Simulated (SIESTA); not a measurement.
ZrB:

```
Zr B
1.0
     0.00000    2.32500    2.32500
     2.32500    0.00000    2.32500
     2.32500    2.32500    0.00000
Zr B
1 1
Direct
  0.00000 0.00000 0.00000
  0.50000 0.50000 0.50000
```

Base run:

- Program: SIESTA 5.4.2
- Functional: PBE
- Potentials or basis: PseudoDojo 0.4 standard (PBE files)
- Basis: DZP (energy shift 0.003 Ry; two zetas on semicore shells)
- Grid cutoff: 800 Ry
- Energy shift: 0.003 Ry
- k mesh: 10 × 10 × 10
- Occupations: fermi-dirac, width 0.05 eV
- Spin: no spin polarisation

Its results: band gap on the k mesh none (metal or under the smearing width); pressure 35.7 GPa.

The run is repeated on the same cell with these changes: functional from PBE to LDA; potentials or basis from PseudoDojo 0.4 standard (PBE files) to PseudoDojo 0.4 standard (LDA files). What comes out?

Band gap on the k mesh none (metal or under the smearing width); pressure 26.3 GPa.

Caveats: the basis of atomic orbitals isn't converged, which shifts pressures, moduli and gaps; the pressure on the cell as given is tens of GPa (some runs).

Not every run made on this cell is shown here.

Wall time of the runs with 2 atoms in the input: LDA band structure, 70 s on one thread of Arm Neoverse V2; PBE single point, 87 s on one thread of Arm Neoverse V1. Launch command of the longer: `siesta < ZrB.fdf > ZrB.out 2>&1`. This isn't a like-for-like benchmark. The hosts were shared with other jobs.
